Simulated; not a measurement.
# ScCuO2: a scan of the volume, part 2 of 2

The task, for ScCuO2: follow energy and moments against volume.

DFT PBE+U, scalar-relativistic, plane waves, PAW.

**5. V/V0 = 1.2, start: large parallel starting moments**

input.yaml

```yaml
crystal:
  lattice:
    - [1.7084882365, 0.9863961433, 6.0532538874]
    - [-1.7084882365, 0.9863961433, 6.0532538874]
    - [0.0, -1.9727922865, 6.0532538874]
  atoms:
    - { symbol: Sc, position: [0.5, 0.5, 0.5] }
    - { symbol: Cu, position: [0.0, 0.0, 0.0], spin: 2.5 }
    - { symbol: O, position: [0.1052, 0.1052, 0.1052] }
    - { symbol: O, position: [0.8948, 0.8948, 0.8948] }
basis:
  ecutwfc: 420
kpoints:
  mp_grid: { grid: [12, 12, 12] }
hamiltonian:
  xc: pbe
  hubbard: { sites: [{ species: Cu, l: d, u_eff: 4.0 }] }
scf:
  occupations: { method: gaussian, width: 0.02 }
output:
  forces: true
  stress: true
  eigenvalues: true
  populations: true
magnetization:
  spin_polarized: true
```

Run with:

```bash
$ dft run input.yaml --threads 1 --pin off --max-ram 2560MiB --backend cpu --events-out ev --progress --plain --runs-dir out
```

The log of the run, cut to the lines that bear on the results:

```text
Warning: RAYON_NUM_THREADS=1 ignored (pool sized by the plan → 1); use --threads N
[...]
Sc: projections on atomic orbitals take those of the free atom [Ne] 3s2 3p6 3d1 4s2, of charge +0.00 (hamiltonian.pseudopotentials.projection_atoms); the dataset's partial waves leave at most 3.7e-7 of an orbital's norm unspanned inside its sphere
Cu: projections on atomic orbitals take those of the free atom [Ne] 3s2 3p6 3d10 4s1, of charge +0.00 (hamiltonian.pseudopotentials.projection_atoms); the dataset's partial waves leave at most 2.0e-6 of an orbital's norm unspanned inside its sphere
O: projections on atomic orbitals take those of the free atom [He] 2s2 2p4, of charge +0.00 (hamiltonian.pseudopotentials.projection_atoms); the dataset's partial waves leave at most 1.9e-8 of an orbital's norm unspanned inside its sphere
[...]
Pseudopotentials: kind: paw
Pseudopotential: Sc, paw, valence charge 11, recommended cutoff 420 eV (normal), Sc.paw
Pseudopotential: Cu, paw, valence charge 19, recommended cutoff 420 eV (normal), Cu.paw
[...]
WARN: the starting moments were not kept: the SCF closed with an absolute magnetisation of 4.6e-6 μB, where they sum to 2.5 μB in size (1 site). That is at most 0.1 of that sum. Measured as dr2_m measures the in/out step, that magnetisation stands 8.7e-12 eV from none, at or under the [...]
Per-site moments (μB) at R_I (Å): [(-2.753011590953059e-7, 0.9350071660029884), (-1.2452990827207658e-6, 0.7880428573311691), (5.642178815119498e-7, 0.7880428573311691), (5.642178814409004e-7, 0.7880428573311695)]
Free energy (F): -9899.305476 eV
[...]
E sigma→0 (E₀):  -9899.305476 eV
Fermi energy:    7.700164 eV
[...]
--- Forces (eV/Å), atoms counted from 1 ---
  atom   1  Sc     0.00000000     0.00000000    -0.00000000
  atom   2  Cu    -0.00000000     0.00000000    -0.00000000
  atom   3  O      0.00000000     0.00000000     1.09017072
  atom   4  O      0.00000000    -0.00000000    -1.09017072
[...]
--- Stress (GPa, compression-positive) ---
      -14.663696       0.000000       0.000000
        0.000000     -14.663696      -0.000000
        0.000000      -0.000000     -16.928291
  P = ⅓ Tr σ = -15.4186 GPa (-154.186 kbar)
--- Band table (eV; the first three rows and the last of 378) ---
[... band rows left out ...]
[...]
Occupation matrices written to <dir>
--- Löwdin populations: 4 sites ---
  site symbol       q [e]    m [muB]
     0     Sc      9.7307    -0.0000
     1     Cu     18.4372    -0.0000
     2      O      6.8437     0.0000
     3      O      6.8437     0.0000
  spilling = 0.003446 (of n_electrons = 42.000000)
```

Wall time 50 s (1 thread of AMD EPYC 7B13 (Zen 3), shared host); peak memory 0.94 GiB.

This run gives -2474.8264 eV/atom at zero smearing, pressure -15.42 GPa, largest force 1.090 eV/Å and a gap of 2.48 eV on the mesh. The moments have vanished. The log warns that the starting moments were lost.

**6. V/V0 = 1.3, start: large parallel starting moments**

input.yaml, as its differences from that of step 5:

```diff
@@ -2,5 +2,5 @@
   lattice:
-    - [1.7084882365, 0.9863961433, 6.0532538874]
-    - [-1.7084882365, 0.9863961433, 6.0532538874]
-    - [0.0, -1.9727922865, 6.0532538874]
+    - [1.7546858005, 1.0130683193, 6.2169340216]
+    - [-1.7546858005, 1.0130683193, 6.2169340216]
+    - [0.0, -2.0261366385, 6.2169340216]
   atoms:
```

Run with:

```bash
$ dft run input.yaml --threads 1 --pin off --max-ram 2560MiB --backend cpu --events-out ev --progress --plain --runs-dir out
```

The log of the run:

```text
Warning: RAYON_NUM_THREADS=1 ignored (pool sized by the plan → 1); use --threads N
basis.fft_grid_basis auto: the FFT boxes are laid along the combinations [[1, 0, -1], [0, 1, -1], [0, 0, 1]] of the cell's own vectors, 3.509, 3.509 and 6.539 Å long. The dense box has 24×24×45 points. Along the cell's own vectors, as sized, it would have 45×45×45, 3.52 times as many. Of the 12 symmetry operations that the crystal satisfies within crystal.symmetry.tolerance (time reversal apart; of a slab, those that keep its plane) the dense box along the cell's own vectors carries 12, and the one as laid loses 8 of those. basis.fft_grid_basis: typed keeps the cell's own vectors: state it where this run's energies or levels are differenced outside the engine with another run's, or held beside a run that keeps those vectors.
Sc: projections on atomic orbitals take those of the free atom [Ne] 3s2 3p6 3d1 4s2, of charge +0.00 (hamiltonian.pseudopotentials.projection_atoms); the dataset's partial waves leave at most 3.7e-7 of an orbital's norm unspanned inside its sphere
Cu: projections on atomic orbitals take those of the free atom [Ne] 3s2 3p6 3d10 4s1, of charge +0.00 (hamiltonian.pseudopotentials.projection_atoms); the dataset's partial waves leave at most 2.0e-6 of an orbital's norm unspanned inside its sphere
O: projections on atomic orbitals take those of the free atom [He] 2s2 2p4, of charge +0.00 (hamiltonian.pseudopotentials.projection_atoms); the dataset's partial waves leave at most 1.9e-8 of an orbital's norm unspanned inside its sphere
Engine: dft, x86_64-unknown-linux-gnu
Pseudopotentials: kind: paw
Pseudopotential: Sc, paw, valence charge 11, recommended cutoff 420 eV (normal), Sc.paw
Pseudopotential: Cu, paw, valence charge 19, recommended cutoff 420 eV (normal), Cu.paw
Pseudopotential: O, paw, valence charge 6, recommended cutoff 420 eV (normal), O.paw
Functional definition: PBE
  parameter kappa = 0.804
  parameter beta = 0.06672455060314922
  exchange = pbe_x(kappa = kappa, mu = beta*pi^2/3)
  correlation = pbe_c(beta = beta)
Crystal: 4 atoms, lattice volume = 66.308 Å³
Basis set: ecut = 420 eV, 1275 PW (Γ), FFT grids on a1−a3, a2−a3, a3, exchange–correlation on 48×48×90 points (8 copies of the dense FFT grid, shifted against one another)
Bands: 27, of which v1, the nominal top of the filled ones, is band 21 counted from 1 (20 counted from 0)
Symmetry: 12 space group operations
Space group: R-3m (ITA 166), of the structure as read, at distance tolerance 4.0e-5 Å
Magnetic group: BNS 166.97 (UNI 1327), of the structure as read, at distance tolerance 4.0e-5 Å
k-points: 189 of 1728
Non-local potential: Sc, projectors of the file, l = 0: 3, l = 1: 2, l = 2: 3, l = 3: 1
Non-local potential: Cu, projectors of the file, l = 0: 3, l = 1: 2, l = 2: 3, l = 3: 1
Non-local potential: O, projectors of the file, l = 0: 2, l = 1: 2, l = 2: 1
PAW form: soft (Blöchl's): semilocal exchange-correlation on the pseudo side does not see the compensation charge
PAW one-centre angular grid: Sc, 590 points (default); XC on 64 Gauss nodes
PAW one-centre angular grid: Cu, 590 points (default); XC on 64 Gauss nodes
PAW one-centre angular grid: O, 110 points (default); XC on 64 Gauss nodes
Initial density: superposition of atomic densities (chi_scale 0.1, normalization cell, long waves kept (reshape's long-wave potential 0.18 eV rms))
Starting moments: Σ|m| = 2.5 μB on 1 of 4 sites
Initial wavefunctions: pseudopotential atomic-orbital guess
Functional: x = pbe(κ = 0.804, μ = 0.2195149727645171), c = pbe(β = 0.06672455060314922)
SCF iter   1: F=—  HF=-9896.997079 eV  |F-HF|=—  |Δ(HF+E_count)|=         —  Δρ=1.61e-1 (↑1.22e-1 ↓1.61e-1)  dr2=1.73e0  dr2_m=1.18e1  M=0.000 μB ∫|m|=0.361 μB  β_m=0.30  ethr=3.10e-3  ⟨swp⟩=4.8  Hψ=35715  notcnv=0
preconditioner: auto → Resta (q_TF=auto, 2.528 Å⁻¹)  ε∞=8.9  [insulator: Δε(μ)=1.349 eV  Ē_g=8.261 eV  σ=0.020 eV  W_gap=1.00  n_scr=22 (ndim 8)  ℏωp=23.3 eV  f_vac=0.007  D(μ)=0.00/eV (n_scr^D=0)  ε∞_Penn≈8.9]
spin=Collinear: Resta preconditioning applied to the charge; magnetization (m = ρ↑ − ρ↓) channel mixes plain (no charge-response kernel on spin).
SCF iter   2: F=—  HF=-9897.677746 eV  |F-HF|=—  |Δ(HF+E_count)|=   6.81e-1  Δρ=1.00e-1 (↑9.84e-2 ↓1.00e-1)  dr2=3.02e-1  dr2_m=5.88e0  M=0.000 μB ∫|m|=0.346 μB  β_m=0.30  ethr=3.10e-3  ⟨swp⟩=2.0  Hψ=17600  notcnv=0  defer=687
SCF iter   3: F=—  HF=-9898.169048 eV  |F-HF|=—  |Δ(HF+E_count)|=   4.91e-1  Δρ=7.28e-2 (↑7.16e-2 ↓7.28e-2)  dr2=1.59e-1  dr2_m=3.12e0  M=0.000 μB ∫|m|=0.277 μB  β_m=0.30  ethr=7.19e-4  ⟨swp⟩=2.2  Hψ=13865  notcnv=0  defer=688
SCF iter   4: F=—  HF=-9898.473076 eV  |F-HF|=—  |Δ(HF+E_count)|=   3.04e-1  Δρ=5.64e-2 (↑5.64e-2 ↓4.66e-2)  dr2=4.77e-2  dr2_m=1.61e0  M=0.000 μB ∫|m|=0.244 μB  β_m=0.30  ethr=3.79e-4  ⟨swp⟩=2.0  Hψ=16730  notcnv=0  defer=688
SCF iter   5: F=—  HF=-9898.596751 eV  |F-HF|=—  |Δ(HF+E_count)|=   1.24e-1  Δρ=4.06e-2 (↑4.06e-2 ↓3.56e-2)  dr2=1.51e-2  dr2_m=8.81e-1  M=0.000 μB ∫|m|=0.192 μB  β_m=0.30  ethr=1.14e-4  ⟨swp⟩=2.0  Hψ=15005  notcnv=0  defer=688
SCF iter   6: F=—  HF=-9898.662246 eV  |F-HF|=—  |Δ(HF+E_count)|=   6.55e-2  Δρ=2.84e-2 (↑2.80e-2 ↓2.84e-2)  dr2=4.73e-4  dr2_m=4.84e-1  M=0.000 μB ∫|m|=0.151 μB  β_m=0.30  ethr=3.60e-5  ⟨swp⟩=2.1  Hψ=18534  notcnv=0  defer=689
SCF iter   7: F=—  HF=-9898.697835 eV  |F-HF|=—  |Δ(HF+E_count)|=   3.56e-2  Δρ=2.23e-2 (↑1.97e-2 ↓2.23e-2)  dr2=2.72e-3  dr2_m=2.68e-1  M=0.000 μB ∫|m|=0.119 μB  β_m=0.30  ethr=1.13e-6  ⟨swp⟩=2.1  Hψ=16361  notcnv=0  defer=689
Mixer restart at iter 7: flushing history
spin-set hold released at iteration 7 (site moments contracting): the magnetisation degrees of freedom join the quasi-Newton model from the next iteration; the mixer history was flushed
SCF iter   8: F=—  HF=-9898.717278 eV  |F-HF|=—  |Δ(HF+E_count)|=   1.94e-2  Δρ=1.65e-2 (↑1.48e-2 ↓1.65e-2)  dr2=1.26e-3  dr2_m=1.49e-1  M=0.000 μB ∫|m|=0.096 μB  β_m=0.65  ethr=1.13e-6  ⟨swp⟩=2.0  Hψ=17607  notcnv=0  defer=688
SCF iter   9: F=—  HF=-9898.742131 eV  |F-HF|=—  |Δ(HF+E_count)|=   2.49e-2  Δρ=1.41e-3 (↑5.60e-4 ↓1.41e-3)  dr2=1.44e-3  dr2_m=2.04e-4  M=0.000 μB ∫|m|=0.019 μB  β_m=0.60  ethr=1.13e-6  ⟨swp⟩=2.1  Hψ=19004  notcnv=0  defer=688
SCF iter  10: F=—  HF=-9898.742224 eV  |F-HF|=—  |Δ(HF+E_count)|=   9.27e-5  Δρ=1.13e-3 (↑1.13e-3 ↓6.21e-4)  dr2=9.51e-4  dr2_m=7.68e-5  M=0.000 μB ∫|m|=0.013 μB  β_m=0.51  ethr=1.13e-6  ⟨swp⟩=2.0  Hψ=21448  notcnv=0  defer=687
SCF iter  11: F=—  HF=-9898.742204 eV  |F-HF|=—  |Δ(HF+E_count)|=   2.02e-5  Δρ=6.65e-4 (↑6.65e-4 ↓2.06e-4)  dr2=2.18e-4  dr2_m=5.04e-5  M=0.000 μB ∫|m|=0.009 μB  β_m=0.76  ethr=1.13e-6  ⟨swp⟩=2.0  Hψ=13970  notcnv=0  defer=687
SCF iter  12: F=—  HF=-9898.742297 eV  |F-HF|=—  |Δ(HF+E_count)|=   9.31e-5  Δρ=2.04e-4 (↑2.04e-4 ↓8.49e-5)  dr2=3.00e-5  dr2_m=2.95e-6  M=0.000 μB ∫|m|=0.002 μB  β_m=0.72  ethr=5.18e-7  ⟨swp⟩=2.0  Hψ=12717  notcnv=0  defer=687
SCF iter  13: F=—  HF=-9898.742288 eV  |F-HF|=—  |Δ(HF+E_count)|=   9.05e-6  Δρ=2.82e-5 (↑2.26e-5 ↓2.82e-5)  dr2=1.07e-6  dr2_m=1.45e-7  M=0.000 μB ∫|m|=0.001 μB  β_m=0.67  ethr=7.15e-8  ⟨swp⟩=2.0  Hψ=15091  notcnv=0  defer=687
SCF iter  14: F=—  HF=-9898.742288 eV  |F-HF|=—  |Δ(HF+E_count)|=   1.80e-7  Δρ=1.72e-5 (↑1.14e-5 ↓1.72e-5)  dr2=2.75e-7  dr2_m=3.46e-8  M=0.000 μB ∫|m|=0.000 μB  β_m=0.84  ethr=2.54e-9  ⟨swp⟩=2.1  Hψ=14340  notcnv=0  defer=687
iter 15 did not close the SCF: its close was put off for a magnetic moment that had not settled (scf_convergence_deferred on its scf_iter line)
SCF iter  15: F=-9898.742288 eV  HF=-9898.742288 eV  |F-HF|=1.46e-8  |Δ(HF+E_count)|=   1.94e-7  Δρ=2.65e-6 (↑2.65e-6 ↓2.04e-6)  dr2=1.38e-8  dr2_m=1.51e-9  M=0.000 μB ∫|m|=0.000 μB  β_m=0.92  ethr=2.38e-10  ⟨swp⟩=8.2  Hψ=36908  notcnv=0
iter 16 did not close the SCF: its close was put off for a magnetic moment that had not settled (scf_convergence_deferred on its scf_iter line)
SCF iter  16: F=-9898.742288 eV  HF=-9898.742288 eV  |F-HF|=1.94e-9  |Δ(HF+E_count)|=   1.61e-8  Δρ=9.98e-7 (↑6.66e-7 ↓9.98e-7)  dr2=2.25e-9  dr2_m=9.03e-11  M=0.000 μB ∫|m|=0.000 μB  β_m=0.96  ethr=3.28e-11  ⟨swp⟩=1.1  Hψ=25194  notcnv=0
SCF iter  17: F=-9898.742288 eV  HF=-9898.742288 eV  |F-HF|=2.73e-11  |Δ(HF+E_count)|=   2.32e-9  Δρ=2.61e-7 (↑2.61e-7 ↓1.21e-7)  dr2=8.64e-11  dr2_m=1.14e-11  M=0.000 μB ∫|m|=0.000 μB  ethr=5.36e-12  ⟨swp⟩=1.0  Hψ=25265  notcnv=0
SCF 1 converged in 17 iterations: F = -9898.742288 eV  dr2 = 8.64e-11
WARN: the starting moments were not kept: the SCF closed with an absolute magnetisation of 3.0e-6 μB, where they sum to 2.5 μB in size (1 site). That is at most 0.1 of that sum. Measured as dr2_m measures the in/out step, that magnetisation stands 5.0e-12 eV from none, at or under the dr2_threshold of 1.0e-7 eV: it is no larger than a step whose dr2_m would equal this threshold. The system may hold no moment; this SCF shows only that its start led to no more than that. To try another start: raise the starting moments (crystal.atoms[].spin, magnetization.per_species, magnetization.initial_magnetization, or on a non-collinear deck that types none of these the spinor_matrix: blocks that start its atoms; where the total moment is fixed, keep their sum and leave initial_magnetization as it is; typed ones take the place of any that the run laid by itself, positive ones on a crystal's lanthanoids without a Hubbard term where scf.initial_density.shell_occupations: [] is typed) or, if the notice of its spin-set hold's release reads "site moments contracting" or "site moments show no strong build", lengthen the hold (scf.mixing.spin_hold: { on: { confirm: 4 } }). Each may lead to a state that holds a moment. A second SCF, from the converged charge density, with the starting moments and any scf.initial_density.shell_occupations laid on it anew, would have followed, and was not run: the deck does not ask for one (magnetization.retry_lost_moments is false, the default). To let it run, set magnetization.retry_lost_moments: true and run the deck again, where that key's refused combinations let it; where memory then withholds it, that run's warning says so.
SCF converged after 17 iterations
Magnetization: 0.0000 μB (21.0000 up, 21.0000 down)
Absolute magnetization: 0.0000 μB (∫|ρ↑−ρ↓|, with the PAW one-centre terms)
Spin contamination: 0.0000 ħ² per cell (⟨S²⟩ above its minimum at these occupations)
Per-site moments (μB) at R_I (Å): [(9.932731663825617e-8, 0.9602897827985232), (-1.024211257617576e-6, 0.8093515556019952), (-2.0892095629520233e-7, 0.8093515556019961), (-2.089209562221564e-7, 0.8093515556019952)]
Free energy (F): -9898.742288 eV
Harris-Foulkes:  -9898.742288 eV  (|F-HF|=2.73e-11)
Internal energy: -9898.742288 eV  (E = F + TS)
E sigma→0 (E₀):  -9898.742288 eV
Fermi energy:    6.628926 eV
--- Per-component energies (eV) ---
  E_band       = -763.610096
  E_kinetic    = 899.482284
  E_local      = -7214.668971  (includes V_loc(G=0)·N_el)
  E_nonlocal   = 575.916401
  E_hartree    = 3038.293272
  E_xc         = -336.901522
  E_vxc        = -426.646778  (∫ρ·V_xc dr)
  E_hubbard    = 0.405163  (on-site DFT+U / exact-exchange correction)
  E_vhub       = -18.745052  (the Hubbard potential's part of the band-sum identity)
  E_paw        = -2942.487483  (= ΣΔE_a)
  E_vpaw       = -655.539188  (= ΣTr[D̂ρ^β])
  E_aug_tail   = 0.005240  (compensation charges beyond the density's cutoff)
  E_ewald      = -3918.786673
  E_smearing   = -0.000000  (= −TS)
  E_closure    = 0.000000  (closes the sum)
  Σ components = -9898.742288   (vs F -9898.742288, Δ=0.00e0)
--- Forces (eV/Å), atoms counted from 1 ---
  atom   1  Sc     0.00000000    -0.00000000     0.00000000
  atom   2  Cu    -0.00000000     0.00000000     0.00000000
  atom   3  O     -0.00000000     0.00000000     1.04564305
  atom   4  O      0.00000000    -0.00000000    -1.04564305
  max |Σ_I F_I| component: 2.22e-16 eV/Å
--- Stress (GPa, compression-positive) ---
      -17.994621       0.000000       0.000000
        0.000000     -17.994621      -0.000000
        0.000000      -0.000000     -22.716957
  P = ⅓ Tr σ = -19.5687 GPa (-195.687 kbar)
--- Band table (eV; the first three rows and the last of 378) ---
  k-point 0 ↑: bands = ["-103.9652", "-61.4171", "-61.3577", "-61.3577", "-43.7616", "-22.3567", "-22.1905", "-22.1905", "-11.2914", "-10.6108", "0.9357", "2.6389", "2.6389", "3.6546", "3.7231", "3.7847", "3.7847", "4.4328", "4.4328", "4.4732", "4.4732", "7.7549", "8.6576", "8.6576", "9.1143", "10.6646", "10.6646"]
  k-point 1 ↑: bands = ["-103.9652", "-61.4171", "-61.3577", "-61.3577", "-43.7605", "-22.3539", "-22.2035", "-22.1930", "-11.2612", "-10.6210", "0.9863", "2.5533", "2.6562", "3.6582", "3.7377", "3.7729", "3.8007", "4.3111", "4.3580", "4.4895", "4.5560", "7.8920", "8.6473", "8.7200", "9.1231", "10.5190", "10.6530"]
  k-point 2 ↑: bands = ["-103.9652", "-61.4171", "-61.3580", "-61.3578", "-43.7574", "-22.3461", "-22.2386", "-22.1997", "-11.1782", "-10.6487", "1.1259", "2.3841", "2.7045", "3.5052", "3.7042", "3.7471", "3.8416", "4.1256", "4.2884", "4.6250", "4.6457", "8.2161", "8.6135", "8.8796", "9.1523", "10.2856", "10.6262"]
  k-point 188 ↓: bands = ["-103.9652", "-61.4171", "-61.3577", "-61.3577", "-43.7613", "-22.3572", "-22.1905", "-22.1905", "-11.1695", "-10.7540", "2.0110", "2.1456", "3.0759", "3.0759", "3.2676", "3.2676", "3.6954", "3.7856", "3.7856", "5.2882", "5.2882", "8.6452", "8.6452", "8.9315", "9.3203", "10.4867", "10.5606"]
Occupation matrices written to <dir>
--- Löwdin populations: 4 sites ---
  site symbol       q [e]    m [muB]
     0     Sc      9.6905     0.0000
     1     Cu     18.4427     0.0000
     2      O      6.8575    -0.0000
     3      O      6.8575    -0.0000
  spilling = 0.003615 (of n_electrons = 42.000000)
```

Run time: 53 s. Hardware: 1 thread of AMD EPYC 7B13 (Zen 3), shared host; peak memory 0.99 GiB.

Result: -2474.6856 eV/atom at zero smearing, pressure -19.57 GPa, largest force 1.046 eV/Å and a gap of 2.25 eV on the mesh. The moments have vanished. The log warns that the starting moments were lost.

**7. Summary: the volume**

The cell is scaled evenly at fixed fractional positions; V0 is the volume of the base cell. Start: large parallel starting moments.

```csv
V/V0,energy above the lowest (meV/atom),pressure (GPa)
1.06,0.00,-4.1
1.12,34.4,-10.0
1.20,117,-15.4
1.30,257,-19.6
```

**8. Summary of results**

What follows sums up all 2 parts.

```
                                             quantity        value
lowest point, start “large parallel starting moments”  V/V0 = 1.06
```

What this shows: For the start “large parallel starting moments” the lowest point lies at V/V0 = 1.06, the smallest volume tried; all points are expanded cells, and the minimum lies below them. From this start no run keeps a moment; that shows where this start leads, and other orders were not tried at these volumes. The listed cell is far from this method's equilibrium (3.9 GPa, forces up to 1.26 eV/Å), so its values are not those of the relaxed crystal.
